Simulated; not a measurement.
# CH₅BOSi: one molecule under many settings

Aim: run CH₅BOSi under a spread of inputs, and see what each costs and gives.

Program: an electronic-structure code, Gaussian basis. Level of theory: the settings change from run to run. These are calculated values, not measurements.

### 1 The geometry

The geometry comes from an earlier relaxation with PBE0-D4 in a triple-zeta def2 set; it is a stationary point, not always the lowest conformer.

SMILES `B[SiH2]C=O`, 9 atoms, charge 0, spin multiplicity 1.

Atoms are counted from 1 here; the program's logs count them from 0.

Bond lengths: B1–Si2 2.006 Å, B1–H5 1.196 Å, B1–H6 1.194 Å, Si2–C3 1.933 Å, Si2–H7 1.484 Å, Si2–H8 1.495 Å, C3–O4 1.202 Å, C3–H9 1.118 Å. Angles: Si2–B1–H5 119.1°, Si2–B1–H6 123.0°, H5–B1–H6 117.9°, B1–Si2–C3 108.4°, B1–Si2–H7 117.0°, B1–Si2–H8 106.3°, C3–Si2–H7 108.9°, C3–Si2–H8 105.6°, H7–Si2–H8 110.1°, Si2–C3–O4 123.6°, Si2–C3–H9 116.8°, O4–C3–H9 119.6°.

### 2 r2SCAN/6-31++G**

Options: relativity set to scalar, high accuracy.

Contents of in.yaml:

```yaml
crystal:
  periodic: [false, false, false]
  atoms:
    - {symbol: B, position_ang: [-0.950116, 0.849962, -1.073142]}
    - {symbol: Si, position_ang: [0.610784, -0.206031, -0.386539]}
    - {symbol: C, position_ang: [0.330634, -0.553651, 1.494472]}
    - {symbol: O, position_ang: [1.022800, -0.098396, 2.365799]}
    - {symbol: H, position_ang: [-2.057631, 0.518183, -0.766995]}
    - {symbol: H, position_ang: [-0.828791, 1.799433, -1.786880]}
    - {symbol: H, position_ang: [1.958063, 0.387565, -0.570734]}
    - {symbol: H, position_ang: [0.541989, -1.540923, -1.055878]}
    - {symbol: H, position_ang: [-0.539232, -1.202442, 1.762897]}
basis:
  gaussian: {orbitals: "6-31++G**"}
hamiltonian: {xc: {name: r2SCAN}, pseudopotentials: {relativity: scalar}}
accuracy: high
output: {forces: true}
```

On the command line:

```sh
dft run in.yaml --threads 2 --pin off --events-out ev --progress --plain --max-ram 4352MiB
```

Output:

```text
Functional definition: r2SCAN
  name "r2SCAN"
  cite "Furness, Kaplan, Ning, Perdew & Sun, J. Phys. Chem. Lett. 11, 8208 (2020) doi:10.1021/acs.jpclett.0c02405"
  cite "Furness, Kaplan, Ning, Perdew & Sun, J. Phys. Chem. Lett. 11, 9248 (2020) doi:10.1021/acs.jpclett.0c03077"
  parent r2scan
  parameter k0 = 0.174
  parameter k1 = 0.065
  parameter a1 = 4.9479
  exchange = r2scan_x(k0 = k0, k1 = k1, a1 = a1)
  correlation = r2scan_c
2308 factors; integrals over basis functions are off by at most 3.7e-9 eV
mean field evaluation 1: about -11726.3433 eV, gradient 4.3e1 eV
mean field evaluation 2: about -11691.3642 eV, gradient 1.2e2 eV
mean field evaluation 4: about -11730.7323 eV, gradient 5.4e0 eV
mean field evaluation 8: about -11730.8095 eV, gradient 2.9e-1 eV
mean field evaluation 16: about -11730.8064 eV, gradient 1.5e-5 eV
mean field -11730.80641702 eV, -431.0991843993 hartree, gradient 7.4e-8 eV, S^2 0.000000; 0 other end points of the search recorded, 0 dependent functions left out
the calculation of the forces begins
reference -11730.80641911 eV, -431.0991844761 hartree; 19, 19 occupied and 91, 91 virtual orbitals, 2308 factors
Total energy: -11730.80641911 eV, -431.0991844761 hartree
Relativity: scalar
Atom 0 at    -0.950116     0.849962    -1.073142 Å, force    -0.014061    -0.020420    -0.016598 eV/Å
Atom 1 at     0.610784    -0.206031    -0.386539 Å, force     0.018037     0.065463    -0.199928 eV/Å
Atom 2 at     0.330634    -0.553651     1.494472 Å, force    -0.552515    -0.401961    -0.728693 eV/Å
Atom 3 at     1.022800    -0.098396     2.365799 Å, force     0.671691     0.443064     0.886455 eV/Å
Atom 4 at    -2.057631     0.518183    -0.766995 Å, force    -0.036947    -0.014075     0.010338 eV/Å
Atom 5 at    -0.828791     1.799433    -1.786880 Å, force     0.014325     0.037641    -0.006394 eV/Å
Atom 6 at     1.958063     0.387565    -0.570734 Å, force     0.020896    -0.011301     0.008984 eV/Å
Atom 7 at     0.541989    -1.540923    -1.055878 Å, force    -0.005519    -0.019981     0.025435 eV/Å
Atom 8 at    -0.539232    -1.202442     1.762897 Å, force    -0.115907    -0.078429     0.020401 eV/Å
Dipole moment:    -0.281954    -0.109928    -0.374337 e Å
```

Run time: 12 s. Hardware: 2 threads of Arm Neoverse V1, shared host; peak memory 0.38 GiB.

Largest force 1.197 eV/Å, dipole 2.31 D.

### 3 PBE/cc-pVTZ

Set apart from the defaults: charge +1, multiplicity 2, high accuracy.

in.yaml: that of step 2 with these lines changed.

```diff
@@ -13,5 +13,6 @@
 basis:
-  gaussian: {orbitals: "6-31++G**"}
-hamiltonian: {xc: {name: r2SCAN}, pseudopotentials: {relativity: scalar}}
+  gaussian: {orbitals: cc-pVTZ}
+total_charge: 1
+magnetization: {spin_polarized: true, initial_magnetization: 1}
+hamiltonian: {xc: {name: PBE}}
 accuracy: high
-output: {forces: true}
```

Launched as before.

Output:

```text
Functional definition: PBE
  name "PBE"
  cite "Perdew, Burke & Ernzerhof, Phys. Rev. Lett. 77, 3865 (1996) doi:10.1103/PhysRevLett.77.3865"
  parent pbe
  parameter kappa = 0.804
  parameter beta = 0.06672455060314922
  exchange = pbe_x(kappa = kappa, mu = beta*pi^2/3)
  correlation = pbe_c(beta = beta)
3417 factors; integrals over basis functions are off by at most 3.8e-9 eV
mean field evaluation 1: about -11686.1379 eV, gradient 5.7e1 eV
mean field evaluation 2: about -11445.5440 eV, gradient 1.6e2 eV
mean field evaluation 4: about -11688.0827 eV, gradient 5.1e1 eV
mean field evaluation 8: about -11701.0093 eV, gradient 2.2e0 eV
mean field evaluation 16: about -11701.0270 eV, gradient 2.2e-3 eV
mean field evaluation 32: about -11699.9814 eV, gradient 3.6e0 eV
mean field -11701.02704937 eV, -430.0048128234 hartree, gradient 9.0e-8 eV, S^2 0.753702; 2 other end points of the search recorded, 0 dependent functions left out
reference -11701.02705350 eV, -430.0048129753 hartree; 19, 18 occupied and 175, 176 virtual orbitals, 3417 factors
Total energy: -11701.02705350 eV, -430.0048129753 hartree
```

It took 17 s on 2 threads of Arm Neoverse V1, shared host; peak memory 0.96 GiB.

⟨S²⟩ 0.754.

### 4 CAM-B3LYP/cc-pVDZ

This run has unrestricted orbitals.

in.yaml: that of step 3 with these lines changed.

```diff
@@ -13,6 +13,4 @@
 basis:
-  gaussian: {orbitals: cc-pVTZ}
-total_charge: 1
-magnetization: {spin_polarized: true, initial_magnetization: 1}
-hamiltonian: {xc: {name: PBE}}
-accuracy: high
+  gaussian: {orbitals: cc-pVDZ}
+magnetization: {spin_polarized: true, initial_magnetization: 0}
+hamiltonian: {xc: {name: CAM-B3LYP}}
```

Launched as before.

Output:

```text
Functional definition: CAM-B3LYP
  name "CAM-B3LYP"
  cite "Yanai, Tew & Handy, Chem. Phys. Lett. 393, 51 (2004) doi:10.1016/j.cplett.2004.06.011"
  cite "Iikura, Tsuneda, Yanai & Hirao, J. Chem. Phys. 115, 3540 (2001) doi:10.1063/1.1383587"
  cite "Becke, Phys. Rev. A 38, 3098 (1988) doi:10.1103/PhysRevA.38.3098"
  cite "Lee, Yang & Parr, Phys. Rev. B 37, 785 (1988) doi:10.1103/PhysRevB.37.785"
  cite "Vosko, Wilk & Nusair, Can. J. Phys. 58, 1200 (1980) doi:10.1139/p80-159"
  parameter alpha = 0.19
  parameter beta = 0.46
  parameter omega = 0.33/bohr
  parameter ac = 0.81
  # Exact exchange under (alpha + beta erf(omega r))/r, Becke's under what is left of 1/r.
  exchange = (1 - alpha - beta)*b88_x + beta*b88_x_sr(omega) + alpha*exact_x + beta*exact_x_lr(omega)
  correlation = (1 - ac)*vwn5_c + ac*lyp_c
789 factors; integrals over basis functions are off by at most 1.1e-3 eV
291 factors; integrals over basis functions are off by at most 1.6e-5 eV
mean field evaluation 1: about -11712.7128 eV, gradient 2.6e1 eV
mean field evaluation 2: about -11709.1463 eV, gradient 4.2e1 eV
mean field evaluation 4: about -11715.3848 eV, gradient 1.4e0 eV
mean field evaluation 8: about -11715.5334 eV, gradient 2.5e-2 eV
mean field evaluation 16: about -11715.5334 eV, gradient 7.0e-5 eV
mean field -11715.53341115 eV, -430.5379117860 hartree, gradient 7.0e-5 eV, S^2 0.000000; 0 other end points of the search recorded, 0 dependent functions left out
reference -11715.53353324 eV, -430.5379162728 hartree; 19, 19 occupied and 66, 66 virtual orbitals, 789 factors
Total energy: -11715.53353324 eV, -430.5379162728 hartree
```

Wall time 2.7 s (2 threads of Arm Neoverse V1, shared host).

⟨S²⟩ 0.000.

### 5 wPBEh/def2-TZVP

This run has multiplicity 3, high accuracy.

in.yaml: that of step 4 with these lines changed.

```diff
@@ -13,4 +13,6 @@
 basis:
-  gaussian: {orbitals: cc-pVDZ}
-magnetization: {spin_polarized: true, initial_magnetization: 0}
-hamiltonian: {xc: {name: CAM-B3LYP}}
+  gaussian: {orbitals: def2-TZVP}
+magnetization: {spin_polarized: true, initial_magnetization: 2}
+hamiltonian: {xc: {name: wPBEh}}
+accuracy: high
+output: {forces: true}
```

Launched as before.

Output:

```text
Functional definition: wPBEh
  name "wPBEh"
  cite "Heyd, Scuseria & Ernzerhof, J. Chem. Phys. 118, 8207 (2003) doi:10.1063/1.1564060"
  cite "Krukau, Vydrov, Izmaylov & Scuseria, J. Chem. Phys. 125, 224106 (2006) doi:10.1063/1.2404663"
  cite "Heyd & Scuseria, J. Chem. Phys. 120, 7274 (2004) doi:10.1063/1.1668634"
  cite "Ernzerhof & Perdew, J. Chem. Phys. 109, 3313 (1998) doi:10.1063/1.476928"
  cite "Perdew, Burke & Ernzerhof, Phys. Rev. Lett. 77, 3865 (1996) doi:10.1103/PhysRevLett.77.3865"
  parent pbe
  parameter a = 0.25
  parameter omega = 0.11/bohr
  exchange = wpbe_x - a*pbe_x_sr(omega) + a*exact_x_sr(omega)
  correlation = pbe_c
2918 factors; integrals over basis functions are off by at most 5.1e-9 eV
107 factors; integrals over basis functions are off by at most 1.6e-9 eV
mean field evaluation 1: about -11706.1882 eV, gradient 2.5e1 eV
mean field evaluation 2: about -11706.1277 eV, gradient 2.5e1 eV
mean field evaluation 4: about -11709.4182 eV, gradient 4.2e0 eV
mean field evaluation 8: about -11709.5779 eV, gradient 6.4e-1 eV
mean field evaluation 16: about -11709.5821 eV, gradient 1.2e-3 eV
mean field evaluation 32: about -11707.5880 eV, gradient 1.1e1 eV
mean field -11709.58211969 eV, -430.3192058586 hartree, gradient 6.4e-8 eV, S^2 2.019067; 3 other end points of the search recorded, 0 dependent functions left out
the calculation of the forces begins
reference -11709.58212411 eV, -430.3192060213 hartree; 20, 18 occupied and 140, 142 virtual orbitals, 2918 factors
Total energy: -11709.58212411 eV, -430.3192060213 hartree
Atom 0 at    -0.950116     0.849962    -1.073142 Å, force    -0.027316    -0.060451     0.210046 eV/Å
Atom 1 at     0.610784    -0.206031    -0.386539 Å, force    -0.511317    -0.145152    -0.233230 eV/Å
Atom 2 at     0.330634    -0.553651     1.494472 Å, force    -1.846096    -1.329893    -2.239403 eV/Å
Atom 3 at     1.022800    -0.098396     2.365799 Å, force     1.799185     1.296703     2.214937 eV/Å
Atom 4 at    -2.057631     0.518183    -0.766995 Å, force     0.025614    -0.082992     0.008959 eV/Å
Atom 5 at    -0.828791     1.799433    -1.786880 Å, force     0.103855     0.132411     0.111051 eV/Å
Atom 6 at     1.958063     0.387565    -0.570734 Å, force     0.026514    -0.053361     0.195130 eV/Å
Atom 7 at     0.541989    -1.540923    -1.055878 Å, force     0.216666    -0.123221     0.047980 eV/Å
Atom 8 at    -0.539232    -1.202442     1.762897 Å, force     0.212895     0.365957    -0.315469 eV/Å
Dipole moment:    -0.098212    -0.199922    -0.038841 e Å
```

Wall time 25 s (2 threads of Arm Neoverse V1, shared host); peak memory 0.88 GiB.

Largest force 3.192 eV/Å, dipole 1.09 D, ⟨S²⟩ 2.019.

### 6 B3LYP/def2-mTZVP

Set apart from the defaults: multiplicity 3, density fitting with cc-pVTZ-jkfit, a grid of angular degree 23, the search for lower states set to off.

in.yaml: that of step 5 with these lines changed.

```diff
@@ -13,6 +13,5 @@
 basis:
-  gaussian: {orbitals: def2-TZVP}
+  gaussian: {orbitals: def2-mTZVP, fitting: {mean_field: cc-pVTZ-jkfit}, final_grid: {core_spheres: 8, valence_spheres: 7, degree: 23}}
 magnetization: {spin_polarized: true, initial_magnetization: 2}
-hamiltonian: {xc: {name: wPBEh}}
-accuracy: high
-output: {forces: true}
+hamiltonian: {xc: {name: B3LYP}}
+scf: {lower_state_search: off}
```

Same command.

Output:

```text
Functional definition: B3LYP
  name "B3LYP"
  cite "Stephens, Devlin, Chabalowski & Frisch, J. Phys. Chem. 98, 11623 (1994) doi:10.1021/j100096a001"
  cite "Becke, Phys. Rev. A 38, 3098 (1988) doi:10.1103/PhysRevA.38.3098"
  cite "Lee, Yang & Parr, Phys. Rev. B 37, 785 (1988) doi:10.1103/PhysRevB.37.785"
  cite "Vosko, Wilk & Nusair, Can. J. Phys. 58, 1200 (1980) doi:10.1139/p80-159"
  parameter a0 = 0.2
  parameter ax = 0.72
  parameter ac = 0.81
  exchange = (1 - a0 - ax)*slater_x + ax*b88_x + a0*exact_x
  correlation = (1 - ac)*vwn_rpa_c + ac*lyp_c
these checks for a lower state are left out or cut short: stability, starts, cluster_reference, orbital_swaps, neighbouring_geometries, increment
508 factors; integrals over basis functions are off by at most 2.5e-1 eV
mean field evaluation 1: about -11713.5199 eV, gradient 2.7e1 eV
mean field evaluation 2: about -11712.0039 eV, gradient 3.5e1 eV
mean field evaluation 4: about -11716.9456 eV, gradient 2.9e0 eV
mean field evaluation 8: about -11717.0267 eV, gradient 1.8e-1 eV
mean field evaluation 16: about -11717.0269 eV, gradient 1.4e-4 eV
mean field -11717.02688284 eV, -430.5927958582 hartree, gradient 6.7e-6 eV, S^2 2.012714; 0 other end points of the search recorded, 0 dependent functions left out
reference -11717.02716252 eV, -430.5928061365 hartree; 20, 18 occupied and 79, 81 virtual orbitals, 508 factors
Total energy: -11717.02716252 eV, -430.5928061365 hartree
Checks for a lower state left out: stability, starts, cluster_reference, orbital_swaps, neighbouring_geometries, increment
```

Wall time 0.95 s (2 threads of Arm Neoverse V1, shared host).

⟨S²⟩ 2.013.

(Continued in part 2 of 2.)
